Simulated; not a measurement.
# B4CN4O: the cost of one run

Method: DFT PBE+D3(BJ), scalar-relativistic, plane waves, PAW.

2 further runs of the same task are left out: 2 set aside as unsound or not needed.

## 1. The starting structure

It takes space group P-3m1 (No. 164, trigonal). The conventional cell has a = 2.506 Å, b = 2.506 Å, c = 26.925 Å, α = 90.00°, β = 90.00°, γ = 120.00°. B (site symmetry 3m) has 3 N at 1.45 Å as nearest neighbours. N (site symmetry 3m) is surrounded by 3 B at 1.45 Å.

Structure file:

```cif
data_structure
_symmetry_space_group_name_H-M 'P-3m1'
_symmetry_Int_Tables_number 164
_cell_length_a 2.5064
_cell_length_b 2.5064
_cell_length_c 26.9253
_cell_angle_alpha 90.000
_cell_angle_beta 90.000
_cell_angle_gamma 120.000
_cell_volume 146.49
loop_
_atom_site_label
_atom_site_type_symbol
_atom_site_symmetry_multiplicity
_atom_site_Wyckoff_symbol
_atom_site_fract_x
_atom_site_fract_y
_atom_site_fract_z
_atom_site_occupancy
B1 B 2 d 0.66667 0.33333 0.31569 1
N1 N 2 d 0.33333 0.66667 0.31569 1
B2 B 2 d 0.33333 0.66667 0.43856 1
N2 N 2 d 0.66667 0.33333 0.43856 1
```

Planes are indexed in the bulk's conventional cell (P6_3/mmc (No. 194)), a = 2.506 Å, b = 2.506 Å, c = 6.617 Å, α = 90.00°, β = 90.00°, γ = 120.00°.

It is a (001) slab, 9.9 Å thick as cut, with 17 Å of vacuum; its outer planes are BN (top) and BN (bottom). An earlier relaxation, lower half held, gave -2170.6252 eV, gap on the mesh 4.33 eV, ionisation potential 5.86 eV, electron affinity 1.53 eV.

## 2. CO put at a top (B) site

input.yaml

```yaml
crystal:
  lattice:
    - [2.5064381127, 0.0, 0.0]
    - [-1.2532190563, 2.1706390786, 0.0]
    - [0.0, 0.0, 30.075271178]
  atoms:
    - { symbol: B, position: [0.6666666667, 0.3333333333, 0.2826242181] }
    - { symbol: "N", position: [0.3333333333, 0.6666666667, 0.2826242181] }
    - { symbol: B, position: [0.3333333333, 0.6666666667, 0.3926290026] }
    - { symbol: "N", position: [0.6666666667, 0.3333333333, 0.3926290026] }
    - { symbol: B, position: [0.6666666667, 0.3333333333, 0.5026337871] }
    - { symbol: "N", position: [0.3333333333, 0.6666666667, 0.5026337871] }
    - { symbol: B, position: [0.3333333333, 0.6666666667, 0.6126385717] }
    - { symbol: "N", position: [0.6666666667, 0.3333333333, 0.6126385717] }
    - { symbol: C, position: [0.3333333333, 0.6666666667, 0.667833419] }
    - { symbol: O, position: [0.3333333333, 0.6666666667, 0.7060708132] }
basis:
  ecutwfc: 420
kpoints:
  mp_grid: { grid: [12, 12, 1] }
hamiltonian:
  xc: pbe
  dispersion: d3bj
scf:
  occupations: { method: gaussian, width: 0.05 }
output:
  forces: true
  eigenvalues: true
  write_density: true
  write_potential: true
  elf: true
  volumetric_format: npy
relax:
  adjacent_minimum: "off"
  f_tol: 0.03
  max_steps: 70
  constraints: [{ sites: [0, 1, 2, 3] }]
efield:
  axis: 3
  dipole_correction: true
  ramp_width: 0.04
```

Run with:

```console
> dft run input.yaml --threads 2 --pin off --max-ram 5120MiB --backend cpu --events-out ev --progress --plain --runs-dir out
```

Q: Estimate wall time and peak memory on 2 threads of Arm Neoverse V2, shared host.

About 95 s, with a peak of 0.43 GiB.
